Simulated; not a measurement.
# BaTiO3: symmetry broken, then relaxed, part 2 of 3

Aim: for BaTiO3, relax the cell and disturb the structure and relax it again.

DFT r2SCAN, scalar-relativistic, plane waves, PAW.

## (3) Full relaxation

input.yaml

```yaml
crystal:
  lattice:
    - [3.9998, 0.0, 0.0]
    - [0.0, 3.9998, 0.0]
    - [0.0, 0.0, 4.018]
  atoms:
    - { symbol: Ba, position: [0.0, 0.0, 0.0] }
    - { symbol: Ti, position: [0.5, 0.5, 0.482] }
    - { symbol: O, position: [0.5, 0.5, 0.016] }
    - { symbol: O, position: [0.5, 0.0, 0.515] }
    - { symbol: O, position: [0.0, 0.5, 0.515] }
basis:
  ecutwfc: 500
kpoints:
  mp_grid: { grid: [8, 8, 8] }
hamiltonian:
  xc: r2scan
scf:
  occupations: { method: gaussian, width: 0.02 }
output:
  forces: true
  stress: true
  eigenvalues: true
  write_density: true
  write_potential: true
  elf: true
  volumetric_format: npy
relax:
  adjacent_minimum: "off"
  f_tol: 0.005
  max_steps: 80
  cell: { stress_tol: 0.05 }
```

Started as:

```sh
> dft run input.yaml --threads 1 --pin off --max-ram 2560MiB --backend cpu --events-out ev --progress --plain --runs-dir out
```

Log:

```text
Warning: RAYON_NUM_THREADS=1 ignored (pool sized by the plan → 1); use --threads N
Engine: dft, x86_64-unknown-linux-gnu
Pseudopotentials: kind: paw
Pseudopotential: Ba, paw, valence charge 10, recommended cutoff 500 eV (meta_gga), Ba.paw
Pseudopotential: Ti, paw, valence charge 12, recommended cutoff 500 eV (meta_gga), Ti.paw
Pseudopotential: O, paw, valence charge 6, recommended cutoff 500 eV (meta_gga), O.paw
Functional definition: r2SCAN
  parameter k0 = 0.174
  parameter k1 = 0.065
  parameter a1 = 4.9479
  exchange = r2scan_x(k0 = k0, k1 = k1, a1 = a1)
  correlation = r2scan_c
Crystal: 5 atoms, lattice volume = 64.282 Å³
Basis set: ecut = 500 eV, 1647 PW (Γ), exchange–correlation on 120×120×120 points (64 copies of the dense FFT grid, shifted against one another)
Bands: 25, of which v1, the nominal top of the filled ones, is band 20 counted from 1 (19 counted from 0)
Symmetry: 8 space group operations
Space group: P4mm (ITA 99), of the structure as read, at distance tolerance 4.0e-5 Å
k-points: 75 of 512 (time reversal used)
Non-local potential: Ba, projectors of the file, l = 0: 3, l = 1: 2, l = 2: 2, l = 3: 2
Non-local potential: Ti, projectors of the file, l = 0: 3, l = 1: 2, l = 2: 3, l = 3: 1
Non-local potential: O, projectors of the file, l = 0: 2, l = 1: 2, l = 2: 1
PAW form: soft (Blöchl's): semilocal exchange-correlation on the pseudo side does not see the compensation charge
PAW frozen core: Ba, regenerated for the run's functional (the file was generated under x = pbe(κ = 0.804, μ = 0.2195149727645171), c = pbe(β = 0.06672455060314922))
PAW frozen core: Ti, regenerated for the run's functional (the file was generated under x = pbe(κ = 0.804, μ = 0.2195149727645171), c = pbe(β = 0.06672455060314922))
PAW frozen core: O, regenerated for the run's functional (the file was generated under x = pbe(κ = 0.804, μ = 0.2195149727645171), c = pbe(β = 0.06672455060314922))
PAW one-centre angular grid: Ba, 302 points (default); XC on 160 Gauss nodes
PAW one-centre angular grid: Ti, 590 points (default); XC on 160 Gauss nodes
PAW one-centre angular grid: O, 302 points (default); XC on 160 Gauss nodes
Initial density: superposition of atomic densities (neutral atoms: chi_scale 0, normalization atom), corrected by the library's trained network
Initial wavefunctions: pseudopotential atomic-orbital guess
Functional: x = r2scan, c = r2scan; τ floored in thin density (d = 2e-4 eV/Å³)
SCF iter   1: F=—  HF=-10183.709422 eV  |F-HF|=—  |Δ(HF+E_count)|=         —  Δρ=2.15e-2  dr2=3.73e-1  dr2_τ=2.41e-1  ethr=1.77e-3  ⟨swp⟩=6.4  Hψ=9596  notcnv=0
preconditioner: auto → Resta (q_TF=auto, 2.521 Å⁻¹)  ε∞=5.1  [insulator: Δε(μ)=2.700 eV  Ē_g=12.990 eV  σ=0.020 eV  W_gap=1.00  n_scr=18 (ndim 8)  ℏωp=26.2 eV  f_vac=0.000  D(μ)=0.00/eV (n_scr^D=0)  ε∞_Penn≈5.1]
SCF iter   2: F=—  HF=-10183.814302 eV  |F-HF|=—  |Δ(HF+E_count)|=   1.05e-1  Δρ=1.12e-2  dr2=4.97e-2  dr2_τ=2.04e-2  ethr=9.32e-4  ⟨swp⟩=3.3  Hψ=4111  notcnv=0  defer=75
SCF iter   3: F=—  HF=-10183.807673 eV  |F-HF|=—  |Δ(HF+E_count)|=   6.63e-3  Δρ=3.63e-3  dr2=5.71e-3  dr2_τ=4.23e-4  ethr=1.24e-4  ⟨swp⟩=2.1  Hψ=2786  notcnv=0  defer=75
SCF iter   4: F=—  HF=-10183.806915 eV  |F-HF|=—  |Δ(HF+E_count)|=   7.58e-4  Δρ=1.52e-3  dr2=1.05e-3  dr2_τ=1.67e-4  ethr=1.43e-5  ⟨swp⟩=2.0  Hψ=3285  notcnv=0  defer=75
SCF iter   5: F=—  HF=-10183.806763 eV  |F-HF|=—  |Δ(HF+E_count)|=   1.52e-4  Δρ=3.50e-4  dr2=6.04e-5  dr2_τ=5.48e-6  ethr=2.63e-6  ⟨swp⟩=2.3  Hψ=2474  notcnv=0  defer=75
SCF iter   6: F=—  HF=-10183.806764 eV  |F-HF|=—  |Δ(HF+E_count)|=   1.12e-6  Δρ=1.73e-4  dr2=1.67e-5  dr2_τ=2.37e-6  ethr=1.51e-7  ⟨swp⟩=2.0  Hψ=2916  notcnv=0  defer=75
SCF iter   7: F=—  HF=-10183.806762 eV  |F-HF|=—  |Δ(HF+E_count)|=   2.34e-6  Δρ=5.55e-5  dr2=2.18e-6  dr2_τ=1.14e-7  ethr=4.18e-8  ⟨swp⟩=2.0  Hψ=2706  notcnv=0  defer=75
SCF iter   8: F=—  HF=-10183.806762 eV  |F-HF|=—  |Δ(HF+E_count)|=   9.62e-8  Δρ=1.84e-5  dr2=2.49e-7  dr2_τ=1.59e-8  ethr=5.45e-9  ⟨swp⟩=2.2  Hψ=2750  notcnv=0  defer=75
SCF iter   9: F=-10183.806762 eV  HF=-10183.806762 eV  |F-HF|=1.18e-8  |Δ(HF+E_count)|=   3.32e-8  Δρ=4.46e-6  dr2=1.40e-8  dr2_τ=2.36e-10  ethr=2.50e-10  ⟨swp⟩=12.8  Hψ=12589  notcnv=0
SCF 1 converged in 9 iterations: F = -10183.806762 eV  dr2 = 1.40e-8
relax step   1: F+E_penalty+E_count = -10183.80676171 eV  Δ(F+E_penalty+E_count) = +0.000e0 eV  max|allowed force component| = 4.492e-1 eV/Å  Δτ_max = 0.0000 Å  P = -0.542 GPa  Ω = 64.282 Å³  (9 SCF iters, dr2 threshold 1.00e-7 eV, accepted)
Crystal: 5 atoms, lattice volume = 64.370 Å³
Initial density: handed on by an earlier stage of this run
Initial wavefunctions: those handed on with the density
iter 1 solved again at ethr=4.16e-5 eV; its pass at ethr=3.10e-3 eV (dr2=1.66e-2 eV) is discarded
SCF iter   1: F=—  HF=-10183.768546 eV  |F-HF|=—  |Δ(HF+E_count)|=         —  Δρ=5.10e-3  dr2=1.64e-2  dr2_τ=1.50e-1  ethr=4.16e-5  ⟨swp⟩=1.4  Hψ=9221  notcnv=0
preconditioner: auto → Resta (q_TF=auto, 2.520 Å⁻¹)  ε∞=5.3  [insulator: Δε(μ)=2.225 eV  Ē_g=12.593 eV  σ=0.020 eV  W_gap=1.00  n_scr=18 (ndim 8)  ℏωp=26.2 eV  f_vac=0.000  D(μ)=0.00/eV (n_scr^D=0)  ε∞_Penn≈5.3]
SCF iter   2: F=—  HF=-10183.802145 eV  |F-HF|=—  |Δ(HF+E_count)|=   3.36e-2  Δρ=2.54e-3  dr2=4.27e-3  dr2_τ=2.39e-4  ethr=4.10e-5  ⟨swp⟩=2.1  Hψ=3673  notcnv=0
SCF iter   3: F=—  HF=-10183.801453 eV  |F-HF|=—  |Δ(HF+E_count)|=   6.92e-4  Δρ=7.02e-4  dr2=3.29e-4  dr2_τ=4.59e-5  ethr=1.07e-5  ⟨swp⟩=2.0  Hψ=3131  notcnv=0
SCF iter   4: F=—  HF=-10183.801504 eV  |F-HF|=—  |Δ(HF+E_count)|=   5.14e-5  Δρ=3.70e-4  dr2=8.40e-5  dr2_τ=1.06e-5  ethr=8.22e-7  ⟨swp⟩=2.0  Hψ=2938  notcnv=0
SCF iter   5: F=—  HF=-10183.801508 eV  |F-HF|=—  |Δ(HF+E_count)|=   4.09e-6  Δρ=1.44e-4  dr2=9.76e-6  dr2_τ=1.35e-6  ethr=2.10e-7  ⟨swp⟩=2.0  Hψ=2642  notcnv=0
SCF iter   6: F=—  HF=-10183.801510 eV  |F-HF|=—  |Δ(HF+E_count)|=   2.00e-6  Δρ=6.49e-5  dr2=1.81e-6  dr2_τ=3.05e-7  ethr=2.44e-8  ⟨swp⟩=2.3  Hψ=2936  notcnv=0
SCF iter   7: F=-10183.801510 eV  HF=-10183.801510 eV  |F-HF|=4.23e-8  |Δ(HF+E_count)|=   9.81e-8  Δρ=1.33e-5  dr2=5.25e-8  dr2_τ=1.39e-8  ethr=1.25e-9  ⟨swp⟩=9.8  Hψ=14321  notcnv=0
SCF 2 converged in 7 iterations: F = -10183.801510 eV  dr2 = 5.25e-8
  Residual-converged pass: ⟨swp⟩=1.1  Hψ=2181  notcnv=0  max |occ|·‖R‖ = 7.0e-9 eV (tolerance 1.0e-8 eV)  dr2=5.25e-8  dr2_τ=1.39e-8  dr2_onsite=2.06e-9  max |Δocc| = 0.0e0
relax step   2: F+E_penalty+E_count = -10183.80151045 eV  Δ(F+E_penalty+E_count) = +5.251e-3 eV  max|allowed force component| = 5.033e-1 eV/Å  Δτ_max = 0.0549 Å  P = -0.235 GPa  Ω = 64.370 Å³  energy of the carried Pulay correction = -3.514e-5 eV  (7 SCF iters, dr2 threshold 5.00e-7 eV, rejected (line search))
Crystal: 5 atoms, lattice volume = 64.244 Å³
Basis set: ecut = 500 eV, 1623 PW (Γ), exchange–correlation on 120×120×120 points (64 copies of the dense FFT grid, shifted against one another)
iter 1 solved again at ethr=1.97e-5 eV; its pass at ethr=3.10e-3 eV (dr2=7.88e-3 eV) is discarded
SCF iter   1: F=—  HF=-10183.803216 eV  |F-HF|=—  |Δ(HF+E_count)|=         —  Δρ=3.12e-3  dr2=7.77e-3  dr2_τ=4.85e-2  ethr=1.97e-5  ⟨swp⟩=1.9  Hψ=8856  notcnv=0
preconditioner: auto → Resta (q_TF=auto, 2.521 Å⁻¹)  ε∞=5.3  [insulator: Δε(μ)=2.190 eV  Ē_g=12.615 eV  σ=0.020 eV  W_gap=1.00  n_scr=18 (ndim 8)  ℏωp=26.2 eV  f_vac=0.000  D(μ)=0.00/eV (n_scr^D=0)  ε∞_Penn≈5.3]
SCF iter   2: F=—  HF=-10183.817419 eV  |F-HF|=—  |Δ(HF+E_count)|=   1.42e-2  Δρ=1.63e-3  dr2=2.20e-3  dr2_τ=9.09e-5  ethr=1.94e-5  ⟨swp⟩=2.0  Hψ=3669  notcnv=0
SCF iter   3: F=—  HF=-10183.816979 eV  |F-HF|=—  |Δ(HF+E_count)|=   4.40e-4  Δρ=8.37e-4  dr2=4.57e-4  dr2_τ=5.73e-5  ethr=5.49e-6  ⟨swp⟩=2.0  Hψ=3149  notcnv=0
SCF iter   4: F=—  HF=-10183.816925 eV  |F-HF|=—  |Δ(HF+E_count)|=   5.42e-5  Δρ=2.57e-4  dr2=4.11e-5  dr2_τ=5.14e-6  ethr=1.14e-6  ⟨swp⟩=2.1  Hψ=2958  notcnv=0
SCF iter   5: F=—  HF=-10183.816938 eV  |F-HF|=—  |Δ(HF+E_count)|=   1.29e-5  Δρ=1.10e-4  dr2=5.81e-6  dr2_τ=8.70e-7  ethr=1.03e-7  ⟨swp⟩=2.1  Hψ=2762  notcnv=0
SCF iter   6: F=—  HF=-10183.816939 eV  |F-HF|=—  |Δ(HF+E_count)|=   1.47e-6  Δρ=4.94e-5  dr2=1.05e-6  dr2_τ=1.98e-7  ethr=1.45e-8  ⟨swp⟩=2.0  Hψ=2931  notcnv=0
SCF iter   7: F=—  HF=-10183.816936 eV  |F-HF|=—  |Δ(HF+E_count)|=   3.24e-6  Δρ=1.22e-5  dr2=3.07e-8  dr2_τ=6.85e-9  ethr=2.63e-9  ⟨swp⟩=2.0  Hψ=2743  notcnv=0
SCF iter   8: F=—  HF=-10183.816936 eV  |F-HF|=—  |Δ(HF+E_count)|=   3.72e-8  Δρ=2.37e-6  dr2=1.73e-9  dr2_τ=4.14e-10  ethr=7.68e-11  ⟨swp⟩=2.1  Hψ=2812  notcnv=0
SCF iter   9: F=—  HF=-10183.816936 eV  |F-HF|=—  |Δ(HF+E_count)|=   2.00e-9  Δρ=3.73e-7  dr2=5.74e-11  dr2_τ=8.63e-12  ethr=4.32e-12  ⟨swp⟩=2.1  Hψ=3013  notcnv=0
SCF iter  10: F=-10183.816936 eV  HF=-10183.816936 eV  |F-HF|=0.00e0  |Δ(HF+E_count)|=  4.73e-11  Δρ=7.15e-8  dr2=3.72e-12  dr2_τ=2.93e-13  ethr=1.00e-12  ⟨swp⟩=5.3  Hψ=8175  notcnv=0
SCF 3 converged in 10 iterations: F = -10183.816936 eV  dr2 = 3.72e-12
relax step   3: F+E_penalty+E_count = -10183.81693591 eV  Δ(F+E_penalty+E_count) = -1.017e-2 eV  max|allowed force component| = 1.920e-1 eV/Å  Δτ_max = 0.0225 Å  P = -0.124 GPa  Ω = 64.244 Å³  energy of the carried Pulay correction = +1.495e-5 eV  (10 SCF iters, accepted)
[... 11 lines left out ...]
relax step   4: F+E_penalty+E_count = -10183.81940296 eV  Δ(F+E_penalty+E_count) = -2.467e-3 eV  max|allowed force component| = 2.076e-1 eV/Å  Δτ_max = 0.0059 Å  P = -0.208 GPa  Ω = 64.342 Å³  energy of the carried Pulay correction = -2.425e-5 eV  (5 SCF iters, dr2 threshold 5.00e-7 eV, accepted)
[... 12 lines left out ...]
relax step   5: F+E_penalty+E_count = -10183.82368141 eV  Δ(F+E_penalty+E_count) = -4.278e-3 eV  max|allowed force component| = 1.222e-1 eV/Å  Δτ_max = 0.0178 Å  P = +0.243 GPa  Ω = 64.459 Å³  energy of the carried Pulay correction = -7.078e-5 eV  (7 SCF iters, dr2 threshold 5.00e-7 eV, accepted)
[... 12 lines left out ...]
relax step   6: F+E_penalty+E_count = -10183.82706262 eV  Δ(F+E_penalty+E_count) = -3.381e-3 eV  max|allowed force component| = 2.557e-2 eV/Å  Δτ_max = 0.0193 Å  P = +0.152 GPa  Ω = 64.783 Å³  energy of the carried Pulay correction = -1.992e-4 eV  (7 SCF iters, dr2 threshold 5.00e-7 eV, accepted)
[... 9 lines left out ...]
relax step   7: F+E_penalty+E_count = -10183.82710184 eV  Δ(F+E_penalty+E_count) = -3.923e-5 eV  max|allowed force component| = 7.198e-3 eV/Å  Δτ_max = 0.0034 Å  P = -0.133 GPa  Ω = 64.939 Å³  energy of the carried Pulay correction = -2.608e-4 eV  (5 SCF iters, dr2 threshold 1.79e-7 eV, accepted)
[... 8 lines left out ...]
relax step   8: F+E_penalty+E_count = -10183.82714211 eV  Δ(F+E_penalty+E_count) = -4.027e-5 eV  max|allowed force component| = 4.808e-4 eV/Å  Δτ_max = 0.0003 Å  P = -0.001 GPa  Ω = 64.891 Å³  energy of the carried Pulay correction = -2.418e-4 eV  (4 SCF iters, dr2 threshold 4.91e-8 eV, accepted)
Initial wavefunctions: pseudopotential atomic-orbital guess (no wavefunctions were taken with the density)
iter 1 solved again at ethr=3.20e-8 eV; its pass at ethr=3.10e-3 eV (dr2=1.28e-5 eV) is discarded
SCF iter   1: F=—  HF=-10183.827384 eV  |F-HF|=—  |Δ(HF+E_count)|=         —  Δρ=1.49e-4  dr2=4.91e-7  dr2_τ=1.56e-6  ethr=3.20e-8  ⟨swp⟩=3.0  Hψ=15125  notcnv=0
SCF iter   2: F=—  HF=-10183.827431 eV  |F-HF|=—  |Δ(HF+E_count)|=   4.66e-5  Δρ=7.60e-5  dr2=1.32e-7  dr2_τ=1.71e-6  ethr=1.23e-9  ⟨swp⟩=2.0  Hψ=3041  notcnv=0
SCF iter   3: F=—  HF=-10183.827446 eV  |F-HF|=—  |Δ(HF+E_count)|=   1.50e-5  Δρ=1.26e-5  dr2=7.58e-8  dr2_τ=2.05e-8  ethr=3.30e-10  ⟨swp⟩=2.0  Hψ=3300  notcnv=0
SCF iter   4: F=—  HF=-10183.827446 eV  |F-HF|=—  |Δ(HF+E_count)|=   8.02e-8  Δρ=1.58e-6  dr2=9.51e-10  dr2_τ=3.41e-10  ethr=1.89e-10  ⟨swp⟩=2.7  Hψ=3016  notcnv=0
SCF iter   5: F=—  HF=-10183.827446 eV  |F-HF|=—  |Δ(HF+E_count)|=   1.68e-9  Δρ=6.52e-7  dr2=2.01e-10  dr2_τ=5.94e-11  ethr=2.38e-12  ⟨swp⟩=2.8  Hψ=3317  notcnv=0
SCF iter   6: F=—  HF=-10183.827446 eV  |F-HF|=—  |Δ(HF+E_count)|=  4.37e-10  Δρ=3.67e-7  dr2=7.92e-11  dr2_τ=1.16e-11  ethr=1.00e-12  ⟨swp⟩=6.0  Hψ=8854  notcnv=0
SCF iter   7: F=-10183.827446 eV  HF=-10183.827446 eV  |F-HF|=7.28e-12  |Δ(HF+E_count)|=  2.55e-11  Δρ=1.08e-7  dr2=3.13e-12  dr2_τ=1.32e-12  ethr=1.00e-12  ⟨swp⟩=5.9  Hψ=8059  notcnv=0
SCF 9 converged in 7 iterations: F = -10183.827446 eV  dr2 = 3.13e-12
relax step   9: F+E_penalty+E_count = -10183.82744616 eV  Δ(F+E_penalty+E_count) = -3.040e-4 eV  max|allowed force component| = 1.183e-3 eV/Å  Δτ_max = 0.0000 Å  P = -0.000 GPa  Ω = 64.891 Å³  stress off target by 3.16e-3 GPa  SCF on the basis re-selected at this cell (its energy is not comparable with the rows above)  (7 SCF iters)
basis re-selected at this cell: Δ(F+E_penalty+E_count) = -3.040e-4 eV, ΔP = +0.000 GPa vs the last step (what re-selecting the basis moved, of the pressure what is left beyond the Pulay correction that the steps carried, after the strain that the cell walked since its last selection, with what the two solves' SCF thresholds leave and, on support functions, any second-order correction that the steps lacked; it is no measure of the basis error at this ecutwfc). This SCF's stress stands 3.16e-3 GPa from its target on what of the cell is left free (relax.cell.stress_tol is 5.00e-2 GPa) and its largest allowed force component is 1.18e-3 eV/Å (relax.f_tol is 5.00e-3 eV/Å): within both
SCF converged after 7 iterations
Free energy (F): -10183.827446 eV
Harris-Foulkes:  -10183.827446 eV  (|F-HF|=7.28e-12)
Internal energy: -10183.827446 eV  (E = F + TS)
E sigma→0 (E₀):  -10183.827446 eV
Fermi energy:    11.105105 eV
--- Per-component energies (eV) ---
  E_band       = -179.952891
  E_kinetic    = 974.111128
  E_local      = -2131.004152  (includes V_loc(G=0)·N_el)
  E_nonlocal   = 199.710433
  E_hartree    = 832.968651
  E_xc         = -475.300833
  E_vxc        = -604.305081  (∫ρ·V_xc dr)
  E_paw        = -6785.200130  (= ΣΔE_a)
  E_vpaw       = -321.238317  (= ΣTr[D̂ρ^β])
  E_aug_tail   = 0.003136  (compensation charges beyond the density's cutoff)
  E_vtau       = 36.832676  (kinetic-family band-sum trace: ∫τ·v_τ [+ j·A + Jᵃ·Aᵃ] dr)
  E_ewald      = -2798.836814
  E_core_change = -0.278864  (= ΣΔE_core)
  E_smearing   = -0.000000  (= −TS)
  E_closure    = 0.000000  (closes the sum)
  Σ components = -10183.827446   (vs F -10183.827446, Δ=0.00e0)
--- Forces (eV/Å), atoms counted from 1 ---
  atom   1  Ba     0.00000000     0.00000000    -0.00000072
  atom   2  Ti    -0.00000000    -0.00000000    -0.00111463
  atom   3  O     -0.00000000    -0.00000000     0.00102570
  atom   4  O     -0.00000000     0.00000000     0.00021623
  atom   5  O      0.00000000     0.00000000     0.00021623
  max |Σ_I F_I| component: 3.43e-4 eV/Å
--- Stress (GPa, compression-positive) ---
       -0.002232      -0.000000       0.000000
       -0.000000      -0.002232      -0.000000
        0.000000      -0.000000       0.003158
  P = ⅓ Tr σ = -0.0004 GPa (-0.004 kbar)
--- Band table (eV; the first three rows and the last of 75) ---
  k-point 0: bands = ["-48.7953", "-24.0563", "-23.9359", "-23.9359", "-15.5512", "-7.9677", "-7.4080", "-7.2813", "-0.3567", "-0.3002", "-0.3002", "7.4534", "7.5521", "7.5521", "8.3719", "8.3719", "8.6564", "9.2978", "9.5181", "9.5181", "12.2194", "12.7017", "12.7017", "14.4371", "14.6226"]
  k-point 1: bands = ["-48.7952", "-24.0624", "-23.9357", "-23.9357", "-15.5360", "-7.9720", "-7.4063", "-7.2779", "-0.2895", "-0.2814", "-0.2814", "7.2004", "7.5074", "7.5074", "8.2622", "8.2622", "8.5487", "9.0469", "9.4822", "9.4822", "12.2345", "12.8872", "12.8872", "14.4350", "14.9689"]
  k-point 2: bands = ["-48.7950", "-24.0770", "-23.9352", "-23.9352", "-15.4990", "-8.0227", "-7.3561", "-7.2695", "-0.2353", "-0.2353", "-0.1277", "6.6161", "7.3744", "7.3744", "8.0581", "8.0581", "8.3095", "8.5524", "9.3913", "9.3913", "12.2714", "13.3162", "13.3162", "14.4329", "15.6687"]
  k-point 74: bands = ["-48.7926", "-24.0911", "-23.9922", "-23.9922", "-15.2803", "-7.2939", "-7.0363", "-7.0363", "-1.0598", "-1.0598", "-0.8986", "5.4184", "6.0251", "6.0638", "7.3735", "7.4480", "7.4480", "9.6451", "9.6451", "9.9908", "14.4977", "14.4977", "14.5748", "16.9023", "17.2765"]
--- Relaxed structure (8 steps of the walk, 7 accepted, 1 SCFs on fresh bases) ---
  F+E_penalty+E_count = -10183.82744616 eV   max|allowed force component| = 1.183e-3 eV/Å   (the final SCF, on the basis selected at the relaxed cell)
  cell:  # Å, volume = 64.8905 Å³
    - [3.9723167995537807, -4.9998458498898585e-33, 1.5965997321854167e-17]
    - [-4.9998458498898585e-33, 3.9723167995537807, -9.42278640940781e-33]
    - [1.6038646242114615e-17, -9.465662231361712e-33, 4.112382556528441]
  atoms:
    - { symbol: Ba, position: [-1.4421525416621414e-18, 2.551984775551865e-34, -0.007389095248932461] }
    - { symbol: Ti, position: [0.49999999999999994, 0.49999999999999994, 0.47452551922633446] }
    - { symbol: O, position: [0.49999999999999994, 0.49999999999999994, 0.031573703808211784] }
    - { symbol: O, position: [0.49999999999999994, -3.9483538036840175e-34, 0.514644936107193] }
    - { symbol: O, position: [-6.929891660795775e-20, 0.49999999999999994, 0.514644936107193] }
```


Step by step:

```
step  E - E(step 1) (eV/cell)  largest force component (eV/Å)  pressure (GPa)  volume (Å³)
   1                   0.0000                          0.4492           -0.54        64.28
   2                   0.0053                          0.5033           -0.24        64.37
   3                  -0.0102                          0.1920           -0.12        64.24
   4                  -0.0126                          0.2076           -0.21        64.34
   5                  -0.0169                          0.1222            0.24        64.46
   6                  -0.0203                          0.0256            0.15        64.78
   7                  -0.0203                          0.0072           -0.13        64.94
   8                  -0.0204                          0.0005            0.00        64.89
   9                  -0.0207                          0.0012            0.00        64.89
```

Step 1 is the start. Step 9 repeats the geometry before it on a plane-wave basis chosen anew for that cell, so its energy need not be comparable with the rows above. Step 2 was tried and not accepted.

|  | before | after | change |
| --- | --- | --- | --- |
| a (Å) | 4.000 | 3.972 | -0.7 % |
| b (Å) | 4.000 | 3.972 | -0.7 % |
| c (Å) | 4.018 | 4.112 | +2.3 % |
| volume (Å³/atom) | 12.86 | 12.98 | +0.9 % |
| shortest distance (Å) | 1.872 | 1.822 | -2.7 % |
| space group (0.01 Å) | P4mm | P4mm | same |

The run keeps the 8 symmetry operations of the start, so it could not have lowered the symmetry.

Density in a lattice plane of the grid's cell (edges 3.97 and 4.11 Å, at 0.500 of the third edge), which holds Ti and O.

Values in e/Å³, 12 rows by 12 columns:
```
0.05 0.05 0.08 0.20 0.74 2.20 3.46 2.20 0.74 0.20 0.08 0.05
0.11 0.10 0.09 0.12 0.29 0.61 0.84 0.61 0.29 0.12 0.09 0.10
0.39 0.30 0.19 0.12 0.16 0.25 0.33 0.25 0.16 0.12 0.19 0.30
1.70 1.16 0.52 0.23 0.27 0.70 1.17 0.70 0.27 0.23 0.52 1.16
5.91 3.86 1.28 0.47 1.20 4.24 6.46 4.24 1.20 0.47 1.28 3.86
7.34 5.02 1.65 0.62 2.59 7.60 9.74 7.60 2.59 0.62 1.65 5.02
4.42 2.84 1.02 0.48 2.16 6.74 9.04 6.74 2.16 0.48 1.02 2.84
0.95 0.71 0.38 0.24 0.64 2.36 3.84 2.36 0.64 0.24 0.38 0.71
0.23 0.20 0.15 0.17 0.36 0.80 1.15 0.80 0.36 0.17 0.15 0.20
0.07 0.07 0.10 0.21 0.68 1.82 2.78 1.82 0.68 0.21 0.10 0.07
0.04 0.05 0.10 0.29 1.32 4.38 6.58 4.38 1.32 0.29 0.10 0.05
0.04 0.04 0.10 0.30 1.45 4.94 7.25 4.94 1.45 0.30 0.10 0.04
```
Columns run along the first of these edges and rows up along the second, over one cell in 12 and 12 even steps from the bottom left corner. Atoms in the plane (fractional): Ti at (0.50, 0.47), O at (0.50, 0.03), O at (1.00, 0.51).

ELF in the same plane.

Ten even steps from '0' (0.01) to '9' (0.83):
```
000013689998889998631000
000001478999999987410000
110000146899999864100001
433210013456665431001233
776531000111111100013567
999864100112221100146899
999986211356765311268999
789996213678887631269998
468997225765456752279986
357996236751015763269975
678986136751015763168987
999985125764346752158999
999863113566666531136899
887641001234443210014678
554311112333433321111345
211001246778887764210011
000002478999999987420000
000013689987678998631000
000014799975257999741000
000014799985358999741000
```
Columns run along the first of these edges and rows up along the second, over one cell in 24 and 20 even steps from the bottom left corner. Atoms in the plane (fractional): Ti at (0.50, 0.47), O at (0.50, 0.03), O at (1.00, 0.51).

Both are smooth fields of the valence electrons: close to the nuclei they are not physical.

Outside the cores ELF peaks at 0.83 in the shell around O, 0.7 Å from O; 0.83 beside O, off the lines to its neighbours, 0.6 Å from O.

(Part 2 of 3 ends here.)

Of two of the runs behind this (r2SCAN single point; inputs of 5 atoms), the shorter needed 14 s of wall time and the longer 69 s, on one thread of Intel Xeon Platinum 8259CL (Skylake/Cascade Lake). The hosts were shared, so the times are rough. The program was a development build.
